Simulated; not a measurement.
# Ionisation of Rh: one atom, several choices of functional

How much does the choice of functional matter for taking an electron from Rh? Both Rh ([Kr] 4d8 5s1) and Rh⁺ ([Kr] 4d8) are run for each choice.

Program: a radial shooting solver on a logarithmic mesh, Libxc functionals. Level of theory: scalar-relativistic Kohn-Sham, spin-polarised, spherical densities, finite nucleus; open shells are filled with parallel spins first. These are calculated values, not measurements, unless marked.

### 1 The system

- element: rhodium (Z = 45)
- charge: 0
- electrons: 45
- configuration: [Kr] 4d8 5s1
- ion: Rh⁺, [Kr] 4d8
- choices: PBE; MS2 meta-GGA; LDA (Slater exchange, Perdew-Zunger correlation); BLYP; TASK exchange with Perdew-Wang LDA correlation; PBEsol; HCTH/407; revPBE; BP86; LDA (Slater exchange, VWN5 correlation); PW91

Outer shells as boxes (Hund's rule):

Rh
```
[Kr] core
4d [↑↓][↑↓][↑↓][↑ ][↑ ]
5s [↑ ]
```

Rh⁺
```
[Kr] core
4d [↑↓][↑↓][↑↓][↑ ][↑ ]
```

### 2 PBE: Rh

Settings of this run:

```text
Z 45
configuration [Kr] 4d8 5s1
relativity scalar-relativistic
functional pbe,pbe
spin polarised
nucleus finite rms 4.4945 fm
c 137.035999084
```

### 3 PBE: Rh⁺

Settings, as their differences from step 2:

```diff
@@ -1,3 +1,3 @@
 Z 45
-configuration [Kr] 4d8 5s1
+configuration [Kr] 4d8
 relativity scalar-relativistic
```

### 4 MS2 meta-GGA: Rh

Settings of this run:

```text
Z 45
configuration [Kr] 4d8 5s1
relativity scalar-relativistic
functional ms2,regtpss
spin polarised
nucleus finite rms 4.4945 fm
c 137.035999084
```

### 5 MS2 meta-GGA: Rh⁺

Settings, as their differences from step 4:

```diff
@@ -1,3 +1,3 @@
 Z 45
-configuration [Kr] 4d8 5s1
+configuration [Kr] 4d8
 relativity scalar-relativistic
```

### 6 LDA (Slater exchange, Perdew-Zunger correlation): Rh

Settings of this run:

```text
Z 45
configuration [Kr] 4d8 5s1
relativity scalar-relativistic
functional lda,pz
spin polarised
nucleus finite rms 4.4945 fm
c 137.035999084
```

### 7 LDA (Slater exchange, Perdew-Zunger correlation): Rh⁺

Settings, as their differences from step 6:

```diff
@@ -1,3 +1,3 @@
 Z 45
-configuration [Kr] 4d8 5s1
+configuration [Kr] 4d8
 relativity scalar-relativistic
```

### 8 BLYP: Rh

Settings of this run:

```text
Z 45
configuration [Kr] 4d8 5s1
relativity scalar-relativistic
functional b88,lyp
spin polarised
nucleus finite rms 4.4945 fm
c 137.035999084
```

### 9 BLYP: Rh⁺

Settings, as their differences from step 8:

```diff
@@ -1,3 +1,3 @@
 Z 45
-configuration [Kr] 4d8 5s1
+configuration [Kr] 4d8
 relativity scalar-relativistic
```

### 10 TASK exchange with Perdew-Wang LDA correlation: Rh

Settings of this run:

```text
Z 45
configuration [Kr] 4d8 5s1
relativity scalar-relativistic
functional task,pw
spin polarised
nucleus finite rms 4.4945 fm
c 137.035999084
```

### 11 TASK exchange with Perdew-Wang LDA correlation: Rh⁺

Settings, as their differences from step 10:

```diff
@@ -1,3 +1,3 @@
 Z 45
-configuration [Kr] 4d8 5s1
+configuration [Kr] 4d8
 relativity scalar-relativistic
```

### 12 PBEsol: Rh

Settings of this run:

```text
Z 45
configuration [Kr] 4d8 5s1
relativity scalar-relativistic
functional pbe_sol,pbe_sol
spin polarised
nucleus finite rms 4.4945 fm
c 137.035999084
```

### 13 PBEsol: Rh⁺

Settings, as their differences from step 12:

```diff
@@ -1,3 +1,3 @@
 Z 45
-configuration [Kr] 4d8 5s1
+configuration [Kr] 4d8
 relativity scalar-relativistic
```

### 14 HCTH/407: Rh

Settings of this run:

```text
Z 45
configuration [Kr] 4d8 5s1
relativity scalar-relativistic
functional hcth_407
spin polarised
nucleus finite rms 4.4945 fm
c 137.035999084
```

### 15 HCTH/407: Rh⁺

Settings, as their differences from step 14:

```diff
@@ -1,3 +1,3 @@
 Z 45
-configuration [Kr] 4d8 5s1
+configuration [Kr] 4d8
 relativity scalar-relativistic
```

### 16 revPBE: Rh

Settings of this run:

```text
Z 45
configuration [Kr] 4d8 5s1
relativity scalar-relativistic
functional pbe_r,pbe
spin polarised
nucleus finite rms 4.4945 fm
c 137.035999084
```

### 17 revPBE: Rh⁺

Settings, as their differences from step 16:

```diff
@@ -1,3 +1,3 @@
 Z 45
-configuration [Kr] 4d8 5s1
+configuration [Kr] 4d8
 relativity scalar-relativistic
```

### 18 BP86: Rh

Settings of this run:

```text
Z 45
configuration [Kr] 4d8 5s1
relativity scalar-relativistic
functional b88,p86
spin polarised
nucleus finite rms 4.4945 fm
c 137.035999084
```

### 19 BP86: Rh⁺

Settings, as their differences from step 18:

```diff
@@ -1,3 +1,3 @@
 Z 45
-configuration [Kr] 4d8 5s1
+configuration [Kr] 4d8
 relativity scalar-relativistic
```

### 20 LDA (Slater exchange, VWN5 correlation): Rh

Settings of this run:

```text
Z 45
configuration [Kr] 4d8 5s1
relativity scalar-relativistic
functional lda,vwn5
spin polarised
nucleus finite rms 4.4945 fm
c 137.035999084
```

### 21 LDA (Slater exchange, VWN5 correlation): Rh⁺

Settings, as their differences from step 20:

```diff
@@ -1,3 +1,3 @@
 Z 45
-configuration [Kr] 4d8 5s1
+configuration [Kr] 4d8
 relativity scalar-relativistic
```

### 22 PW91: Rh

Settings of this run:

```text
Z 45
configuration [Kr] 4d8 5s1
relativity scalar-relativistic
functional pw91,pw91
spin polarised
nucleus finite rms 4.4945 fm
c 137.035999084
```

### 23 PW91: Rh⁺

Settings, as their differences from step 22:

```diff
@@ -1,3 +1,3 @@
 Z 45
-configuration [Kr] 4d8 5s1
+configuration [Kr] 4d8
 relativity scalar-relativistic
```

**Question.** What will these runs give? Wanted: for each run, functional; E(Rh); Δ-SCF; −ε(HOMO); <r> HOMO; error.

The runs gave:

```csv
functional,E(Rh) (hartree),Δ-SCF (eV),−ε(HOMO) (eV),<r> HOMO (bohr),error (eV)
PBE,-4784.06951,7.852,4.762,3.239,+0.39
MS2 meta-GGA,-4784.01201,7.702,4.715,3.251,+0.24
"LDA (Slater exchange, Perdew-Zunger correlation)",-4779.44794,8.108,4.961,3.200,+0.65
BLYP,-4784.62795,7.827,4.639,3.239,+0.37
TASK exchange with Perdew-Wang LDA correlation,-4783.61245,7.572,4.464,1.544,+0.11
PBEsol,-4781.68130,7.878,4.809,3.209,+0.42
HCTH/407,-4787.16635,7.762,4.750,3.193,+0.30
revPBE,-4784.28488,7.741,4.686,3.243,+0.28
BP86,-4785.03503,8.012,4.924,3.206,+0.55
"LDA (Slater exchange, VWN5 correlation)",-4779.46999,8.130,4.987,3.197,+0.67
PW91,-4784.84920,7.925,4.830,3.230,+0.47
```

What this shows: The NIST Atomic Spectra Database lists 7.459 eV (measured). The smallest miss is that of TASK exchange with Perdew-Wang LDA correlation (+0.11 eV), the largest that of LDA (Slater exchange, VWN5 correlation) (+0.67 eV). The ionisation energies span 0.56 eV, the total energies of Rh 210 eV: most of the change in the total cancels in the difference. Open shells are spherical and high-spin; term and fine-structure splittings are not resolved. The highest level changes shell from one choice to another, so −ε(HOMO) and Δ-SCF need not concern the same electron.

**Sources of the measured values.**

NIST Atomic Spectra Database reports: ionisation energy of Rh 7.4589 eV.

Run times: 22 timed runs behind this needed 0.16 to 0.41 s of wall time each (median 0.19 s), on one thread (processor not recorded).
